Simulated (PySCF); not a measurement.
# SiAs: changing the method, part 2 of 3

PySCF 2.14.0; each run moves one setting of the base script, with the edits that it forces. Earlier steps stand in the parts before.

### 5 0.5*hf+0.5*b88,lyp (ROKS)

Variant 3 changes functional: none (Hartree–Fock) → 0.5*hf+0.5*b88,lyp; SCF type: ROHF → ROKS; step after the SCF: casscf → analyze.

input.py reads:

```python
from pyscf import gto, dft

mol = gto.M(
    atom='Si 0 0 0; As 0 0 2.633',
    basis='minao',
    charge=0,
    spin=1,
    verbose=4,
)
mf = dft.ROKS(mol, xc='0.5*hf+0.5*b88,lyp')
mf = mf.density_fit(auxbasis='def2-universal-jkfit')
mf.kernel()
mf.analyze()
print('orbital energies (hartree):', mf.mo_energy[..., max(0, mol.nelec[1]-3):mol.nelec[0]+3].round(4))
```

Command:

```
> python input.py
```

What it wrote:

```text
PySCF version 2.14.0

[INPUT] verbose = 4
[INPUT] num. atoms = 2
[INPUT] num. electrons = 47
[INPUT] charge = 0
[INPUT] spin (= nelec alpha-beta = 2S) = 1
[INPUT] symmetry False subgroup None
[INPUT] Mole.unit = angstrom
[INPUT] Symbol           X                Y                Z      unit          X                Y                Z       unit  Magmom
[INPUT]  1 Si     0.000000000000   0.000000000000   0.000000000000 AA    0.000000000000   0.000000000000   0.000000000000 Bohr   0.0
[INPUT]  2 As     0.000000000000   0.000000000000   2.633000000000 AA    0.000000000000   0.000000000000   4.975648885980 Bohr   0.0

nuclear repulsion = 92.8522109551994
number of shells = 5
number of NR pGTOs = 141
number of NR cGTOs = 27
basis = minao
ecp = {}

******** <class 'pyscf.df.df_jk.DFROKS'> ********
method = DFROKS
initial guess = minao
damping factor = 0
level_shift factor = 0
DIIS = <class 'pyscf.scf.diis.CDIIS'>
diis_start_cycle = 1
diis_space = 8
diis_damp = 0
SCF conv_tol = 1e-09
SCF conv_tol_grad = None
SCF max_cycles = 50
direct_scf = False
num. doubly occ = 23  num. singly occ = 1
XC library pyscf.dft.libxc version 7.0.0
    S. Lehtola, C. Steigemann, M. J.T. Oliveira, and M. A.L. Marques.,  SoftwareX 7, 1–5 (2018)
XC functionals = 0.5*hf+0.5*b88,lyp
    A. D. Becke.,  Phys. Rev. A 38, 3098 (1988)
    C. Lee, W. Yang, and R. G. Parr.,  Phys. Rev. B 37, 785 (1988)
    B. Miehlich, A. Savin, H. Stoll, and H. Preuss.,  Chem. Phys. Lett. 157, 200 (1989)
radial grids:
    Treutler-Ahlrichs [JCP 102, 346 (1995); DOI:10.1063/1.469408] (M4) radial grids

becke partition: Becke, JCP 88, 2547 (1988); DOI:10.1063/1.454033
pruning grids: <function nwchem_prune>
grids dens level: 3
symmetrized grids: False
atomic radii adjust function: <function treutler_atomic_radii_adjust>
small_rho_cutoff = 0
Set gradient conv threshold to 3.16228e-05
tot grids = 39608
******** <class 'pyscf.df.df.DF'> ********
auxbasis = def2-universal-jkfit
init E= -2524.35341301697
  HOMO = -0.21432452628655  LUMO = -0.102759784091472  gap/eV = 3.03583
cycle= 1 E= -2525.19200703831  delta_E= -0.839  |g|= 0.269  |ddm|= 1.47
  HOMO = -0.200974852040209  LUMO = -0.0753599229817255  gap/eV = 3.41816
cycle= 2 E= -2524.66071477426  delta_E= 0.531  |g|= 0.796  |ddm|= 1.86
  HOMO = -0.187077990000562  LUMO = -0.0913798110178632  gap/eV = 2.60408
cycle= 3 E= -2525.25428134681  delta_E= -0.594  |g|= 0.0586  |ddm|= 1.52
  HOMO = -0.198951372202646  LUMO = -0.0870034727616469  gap/eV = 3.04626
cycle= 4 E= -2525.25669520078  delta_E= -0.00241  |g|= 0.0283  |ddm|= 0.0953
  HOMO = -0.195848486477174  LUMO = -0.0890711981948914  gap/eV = 2.90556
cycle= 5 E= -2525.2574614649  delta_E= -0.000766  |g|= 0.0112  |ddm|= 0.0825
  HOMO = -0.195669270895465  LUMO = -0.0884618452901319  gap/eV = 2.91726
cycle= 6 E= -2525.2575923273  delta_E= -0.000131  |g|= 0.00516  |ddm|= 0.0743
  HOMO = -0.195877964668746  LUMO = -0.0884514033193962  gap/eV = 2.92323
cycle= 7 E= -2525.25761219754  delta_E= -1.99e-05  |g|= 0.00233  |ddm|= 0.0137
  HOMO = -0.196244828355242  LUMO = -0.0883428430417248  gap/eV = 2.93616
cycle= 8 E= -2525.25761607728  delta_E= -3.88e-06  |g|= 0.000776  |ddm|= 0.00526
  HOMO = -0.196253872216967  LUMO = -0.0883441863756518  gap/eV = 2.93637
cycle= 9 E= -2525.25761650145  delta_E= -4.24e-07  |g|= 6.26e-05  |ddm|= 0.00138
  HOMO = -0.196246381367902  LUMO = -0.0883409049403461  gap/eV = 2.93626
cycle= 10 E= -2525.25761651417  delta_E= -1.27e-08  |g|= 2.45e-06  |ddm|= 0.000643
  HOMO = -0.196246000859586  LUMO = -0.0883409380710973  gap/eV = 2.93625
cycle= 11 E= -2525.25761651419  delta_E= -1.96e-11  |g|= 6.06e-08  |ddm|= 2.42e-05
  HOMO = -0.196245992148315  LUMO = -0.0883409315497129  gap/eV = 2.93625
Extra cycle  E= -2525.25761651419  delta_E= 1.82e-12  |g|= 9.94e-08  |ddm|= 3.83e-07
converged SCF energy = -2525.25761651419
**** SCF Summaries ****
Total Energy =                       -2525.257616514190886
Nuclear Repulsion Energy =              92.852210955199396
One-electron Energy =                -3700.600918383704538
Two-electron Energy =                 1082.491090914314100
Two-electron Coulomb Energy =         1186.323357345234399
DFT Exchange-Correlation Energy =     -103.832266430920299
HOMO-LUMO gap [eV] =                     2.936246257460061
**** MO energy ****
                Roothaan           | alpha              | beta
MO #1   energy= -428.398808310573  | -428.399575127967  | -428.398041493181  occ= 2
MO #2   energy= -67.2628348843461  | -67.2630609104749  | -67.2626088582171  occ= 2
MO #3   energy= -54.7527608772127  | -54.7533042113499  | -54.7522175430754  occ= 2
MO #4   energy= -48.8704772119712  | -48.8726795849252  | -48.8682748390171  occ= 2
MO #5   energy= -48.8698376685426  | -48.8701447453466  | -48.8695305917386  occ= 2
MO #6   energy= -48.8694659657181  | -48.8697724936047  | -48.8691594378315  occ= 2
MO #7   energy= -7.38525133880615  | -7.38683636822808  | -7.38366630938426  occ= 2
MO #8   energy= -5.71118338050908  | -5.71144174846567  | -5.71092501255249  occ= 2
MO #9   energy= -5.36625656956462  | -5.3709552092912   | -5.36155792983803  occ= 2
MO #10  energy= -5.36353139902929  | -5.3641794577002   | -5.3628833403584   occ= 2
MO #11  energy= -5.36164099142599  | -5.36228778914752  | -5.36099419370443  occ= 2
MO #12  energy= -3.97406954966073  | -3.97509969382358  | -3.97303940549791  occ= 2
MO #13  energy= -3.97035775630274  | -3.9704735347997   | -3.97024197780581  occ= 2
MO #14  energy= -3.96890727660595  | -3.96902341816991  | -3.968791135042    occ= 2
MO #15  energy= -1.82154544776135  | -1.82408929705401  | -1.8190015984687   occ= 2
MO #16  energy= -1.82100640087822  | -1.82313407882729  | -1.81887872292948  occ= 2
MO #17  energy= -1.81922157696606  | -1.82133377080245  | -1.81710938312966  occ= 2
MO #18  energy= -1.81676165245253  | -1.81715362541368  | -1.81636967949139  occ= 2
MO #19  energy= -1.81669349605724  | -1.81722128769399  | -1.8161657044205   occ= 2
MO #20  energy= -0.643981620192211 | -0.662140338476523 | -0.625822901907906 occ= 2
MO #21  energy= -0.50186127055969  | -0.50826634171731  | -0.495456199402073 occ= 2
MO #22  energy= -0.278424274544448 | -0.282544161398101 | -0.274304387690797 occ= 2
MO #23  energy= -0.249447216014601 | -0.2532850387637   | -0.245609393265501 occ= 2
MO #24  energy= -0.196245992148315 | -0.283188044221017 | -0.10930393313649  occ= 1
MO #25  energy= -0.0883409315497129 | -0.091041939626637 | -0.0856399234728383 occ= 0
MO #26  energy= -0.0850370600054951 | -0.10115319375349  | -0.0689209331963418 occ= 0
MO #27  energy= 0.0176407521526309 | 0.0139874741453056 | 0.0212940301599544 occ= 0
 ** Mulliken pop on meta-lowdin orthogonal AOs  **
 ** Mulliken pop  **
pop of  0 Si 1s           2.00000
pop of  0 Si 2s           2.00000
pop of  0 Si 3s           1.92233
pop of  0 Si 2px          1.99997
pop of  0 Si 2py          1.99998
pop of  0 Si 2pz          1.99999
pop of  0 Si 3px          0.17988
pop of  0 Si 3py          0.77228
pop of  0 Si 3pz          1.01513
pop of  1 As 1s           2.00000
pop of  1 As 2s           2.00000
pop of  1 As 3s           2.00000
pop of  1 As 4s           1.93238
pop of  1 As 2px          2.00000
pop of  1 As 2py          2.00000
pop of  1 As 2pz          2.00000
pop of  1 As 3px          1.99992
pop of  1 As 3py          1.99995
pop of  1 As 3pz          1.99996
pop of  1 As 4px          0.83063
pop of  1 As 4py          1.21739
pop of  1 As 4pz          1.13023
pop of  1 As 3dxy         2.00000
pop of  1 As 3dyz         2.00000
pop of  1 As 3dz^2        2.00000
pop of  1 As 3dxz         1.99999
pop of  1 As 3dx2-y2      2.00000
 ** Mulliken atomic charges  **
charge of    0Si =      0.11044
charge of    1As =     -0.11044
Dipole moment(X, Y, Z, Debye): -0.00000, -0.00000, -1.30161
orbital energies (hartree): [-0.5019 -0.2784 -0.2494 -0.1962 -0.0883 -0.085   0.0176]
```

Wall time 2.5 s (1 thread, shared host).

Result: E(SCF) = -2525.257617 Eh, 11 cycles, μ = 1.30 D.

### 6 Population analysis

Variant 4 changes step after the SCF: casscf → analyze.

input.py reads:

```python
from pyscf import gto, scf

mol = gto.M(
    atom='Si 0 0 0; As 0 0 2.633',
    basis='minao',
    charge=0,
    spin=1,
    verbose=4,
)
mf = scf.ROHF(mol)
mf = mf.density_fit(auxbasis='def2-universal-jkfit')
mf.kernel()
mf.analyze()
print('orbital energies (hartree):', mf.mo_energy[..., max(0, mol.nelec[1]-3):mol.nelec[0]+3].round(4))
```

Command:

```
> python input.py
```

What it wrote:

```text
PySCF version 2.14.0

[INPUT] verbose = 4
[INPUT] num. atoms = 2
[INPUT] num. electrons = 47
[INPUT] charge = 0
[INPUT] spin (= nelec alpha-beta = 2S) = 1
[INPUT] symmetry False subgroup None
[INPUT] Mole.unit = angstrom
[INPUT] Symbol           X                Y                Z      unit          X                Y                Z       unit  Magmom
[INPUT]  1 Si     0.000000000000   0.000000000000   0.000000000000 AA    0.000000000000   0.000000000000   0.000000000000 Bohr   0.0
[INPUT]  2 As     0.000000000000   0.000000000000   2.633000000000 AA    0.000000000000   0.000000000000   4.975648885980 Bohr   0.0

nuclear repulsion = 92.8522109551994
number of shells = 5
number of NR pGTOs = 141
number of NR cGTOs = 27
basis = minao
ecp = {}

******** <class 'pyscf.df.df_jk.DFROHF'> ********
method = DFROHF
initial guess = minao
damping factor = 0
level_shift factor = 0
DIIS = <class 'pyscf.scf.diis.CDIIS'>
diis_start_cycle = 1
diis_space = 8
diis_damp = 0
SCF conv_tol = 1e-09
SCF conv_tol_grad = None
SCF max_cycles = 50
direct_scf = False
num. doubly occ = 23  num. singly occ = 1
Set gradient conv threshold to 3.16228e-05
******** <class 'pyscf.df.df.DF'> ********
auxbasis = def2-universal-jkfit
init E= -2521.99217161381
  HOMO = -0.18947410275183  LUMO = -0.0446749288323111  gap/eV = 3.94019
cycle= 1 E= -2522.98363439827  delta_E= -0.991  |g|= 0.247  |ddm|= 1.47
  HOMO = -0.128802499074832  LUMO = -0.0267777998987725  gap/eV = 2.77623
cycle= 2 E= -2522.8855188759  delta_E= 0.0981  |g|= 0.44  |ddm|= 1.21
  HOMO = -0.140821118331156  LUMO = -0.0141194708239009  gap/eV = 3.44773
cycle= 3 E= -2523.03603868695  delta_E= -0.151  |g|= 0.0151  |ddm|= 0.756
  HOMO = -0.16751364381141  LUMO = -0.00804866644787369  gap/eV = 4.33926
cycle= 4 E= -2523.03738957058  delta_E= -0.00135  |g|= 0.0259  |ddm|= 0.113
  HOMO = -0.160913305917144  LUMO = -0.0104717950190189  gap/eV = 4.09372
cycle= 5 E= -2523.03866699539  delta_E= -0.00128  |g|= 0.0231  |ddm|= 0.0837
  HOMO = -0.155195259718084  LUMO = -0.0147993934666267  gap/eV = 3.82037
cycle= 6 E= -2523.04150969382  delta_E= -0.00284  |g|= 0.0102  |ddm|= 0.406
  HOMO = -0.154263782221238  LUMO = -0.0110639346531408  gap/eV = 3.89667
cycle= 7 E= -2523.03998540245  delta_E= 0.00152  |g|= 0.0123  |ddm|= 0.329
  HOMO = -0.154798411611854  LUMO = -0.011171364483714  gap/eV = 3.90829
cycle= 8 E= -2523.04034934318  delta_E= -0.000364  |g|= 0.012  |ddm|= 0.0297
  HOMO = -0.154476256175211  LUMO = -0.0113745631093497  gap/eV = 3.89400
cycle= 9 E= -2523.04094573801  delta_E= -0.000596  |g|= 0.0109  |ddm|= 0.0518
  HOMO = -0.161398511779331  LUMO = -0.0105540648527282  gap/eV = 4.10469
cycle= 10 E= -2523.04081128171  delta_E= 0.000134  |g|= 0.0194  |ddm|= 0.371
  HOMO = -0.158729160942869  LUMO = -0.0120547185502845  gap/eV = 3.99121
cycle= 11 E= -2523.04217105442  delta_E= -0.00136  |g|= 0.00166  |ddm|= 0.188
  HOMO = -0.158122573622079  LUMO = -0.0119500973969358  gap/eV = 3.97756
cycle= 12 E= -2523.04218065235  delta_E= -9.6e-06  |g|= 3.77e-05  |ddm|= 0.0168
  HOMO = -0.158044686023748  LUMO = -0.0119431116537082  gap/eV = 3.97563
cycle= 13 E= -2523.04218065482  delta_E= -2.48e-09  |g|= 4.38e-05  |ddm|= 9.47e-05
  HOMO = -0.158025405442648  LUMO = -0.0119449493753318  gap/eV = 3.97505
cycle= 14 E= -2523.04218066482  delta_E= -1e-08  |g|= 1.37e-05  |ddm|= 0.000392
  HOMO = -0.158029463736577  LUMO = -0.0119455382337164  gap/eV = 3.97515
cycle= 15 E= -2523.04218066548  delta_E= -6.56e-10  |g|= 2.22e-06  |ddm|= 0.000108
  HOMO = -0.158029008726086  LUMO = -0.0119456059388254  gap/eV = 3.97513
Extra cycle  E= -2523.0421806655  delta_E= -2.18e-11  |g|= 8.59e-07  |ddm|= 1.35e-05
converged SCF energy = -2523.0421806655
**** SCF Summaries ****
Total Energy =                       -2523.042180665502201
Nuclear Repulsion Energy =              92.852210955199396
One-electron Energy =                -3700.681091764217854
Two-electron Energy =                 1084.786700143516100
Two-electron Coulomb Energy =         1186.424085244740354
DFT Exchange-Correlation Energy =     -101.637385101224254
HOMO-LUMO gap [eV] =                     3.975131864359291
**** MO energy ****
                Roothaan           | alpha              | beta
MO #1   energy= -432.573291960767  | -432.574438917217  | -432.57214500432   occ= 2
MO #2   energy= -68.8940154354927  | -68.8941380697912  | -68.8938928011941  occ= 2
MO #3   energy= -56.2965003644092  | -56.2973373464819  | -56.2956633823365  occ= 2
MO #4   energy= -50.1405122219211  | -50.1441997997955  | -50.1368246440469  occ= 2
MO #5   energy= -50.1404105446325  | -50.1408251302227  | -50.1399959590423  occ= 2
MO #6   energy= -50.140087405479   | -50.1405015244502  | -50.1396732865078  occ= 2
MO #7   energy= -8.01591692867133  | -8.01861067807837  | -8.01322317926434  occ= 2
MO #8   energy= -6.22930472542915  | -6.22945717873003  | -6.22915227212829  occ= 2
MO #9   energy= -5.86793593537999  | -5.87660937701078  | -5.85926249375868  occ= 2
MO #10  energy= -5.86734938896696  | -5.86836022075477  | -5.86633855717913  occ= 2
MO #11  energy= -5.86525517965026  | -5.86626433212962  | -5.86424602717088  occ= 2
MO #12  energy= -4.33052266510846  | -4.33119296356763  | -4.32985236664929  occ= 2
MO #13  energy= -4.3285991967307   | -4.32866563866761  | -4.32853275479377  occ= 2
MO #14  energy= -4.32785042625633  | -4.32791868422717  | -4.3277821682855   occ= 2
MO #15  energy= -2.10079336187971  | -2.10434368880785  | -2.09724303495158  occ= 2
MO #16  energy= -2.10057014500114  | -2.10395534722982  | -2.09718494276948  occ= 2
MO #17  energy= -2.09817006397565  | -2.10153670530724  | -2.09480342264405  occ= 2
MO #18  energy= -2.0975005705658   | -2.09814067017122  | -2.09686047096038  occ= 2
MO #19  energy= -2.09699473577567  | -2.09835206266258  | -2.09563740888878  occ= 2
MO #20  energy= -0.727856550373027 | -0.760670702110072 | -0.695042398635975 occ= 2
MO #21  energy= -0.562480827983324 | -0.572712892727297 | -0.552248763239316 occ= 2
MO #22  energy= -0.310012581547593 | -0.316822203674448 | -0.303202959420743 occ= 2
MO #23  energy= -0.272869964538264 | -0.279758951232144 | -0.265980977844384 occ= 2
MO #24  energy= -0.158029008726086 | -0.338103957369892 | 0.0220451027983765 occ= 1
MO #25  energy= -0.0119456059388254 | -0.0163627272363286 | -0.00752848464133665 occ= 0
MO #26  energy= 0.00299511284678934 | -0.0126529184300497 | 0.0186439812493962 occ= 0
MO #27  energy= 0.116409443045694  | 0.110078217884996  | 0.122740668206398  occ= 0
 ** Mulliken pop on meta-lowdin orthogonal AOs  **
 ** Mulliken pop  **
pop of  0 Si 1s           2.00000
pop of  0 Si 2s           2.00000
pop of  0 Si 3s           1.90088
pop of  0 Si 2px          2.00000
pop of  0 Si 2py          2.00000
pop of  0 Si 2pz          2.00000
pop of  0 Si 3px          0.76875
pop of  0 Si 3py          0.08921
pop of  0 Si 3pz          1.09409
pop of  1 As 1s           2.00000
pop of  1 As 2s           2.00000
pop of  1 As 3s           1.99998
pop of  1 As 4s           1.91883
pop of  1 As 2px          2.00000
pop of  1 As 2py          2.00000
pop of  1 As 2pz          2.00000
pop of  1 As 3px          1.99998
pop of  1 As 3py          1.99996
pop of  1 As 3pz          1.99998
pop of  1 As 4px          1.22474
pop of  1 As 4py          0.91739
pop of  1 As 4pz          1.08625
pop of  1 As 3dxy         2.00000
pop of  1 As 3dyz         1.99999
pop of  1 As 3dz^2        2.00000
pop of  1 As 3dxz         2.00000
pop of  1 As 3dx2-y2      2.00000
 ** Mulliken atomic charges  **
charge of    0Si =      0.14709
charge of    1As =     -0.14709
Dipole moment(X, Y, Z, Debye):  0.00000, -0.00000, -1.62245
orbital energies (hartree): [-0.5625 -0.31   -0.2729 -0.158  -0.0119  0.003   0.1164]
```

Wall time 0.85 s (1 thread, shared host).

Outcome: E(SCF) = -2523.042181 Eh (no change), 15 cycles, μ = 1.62 D.

(Continued in part 3 of 3.)
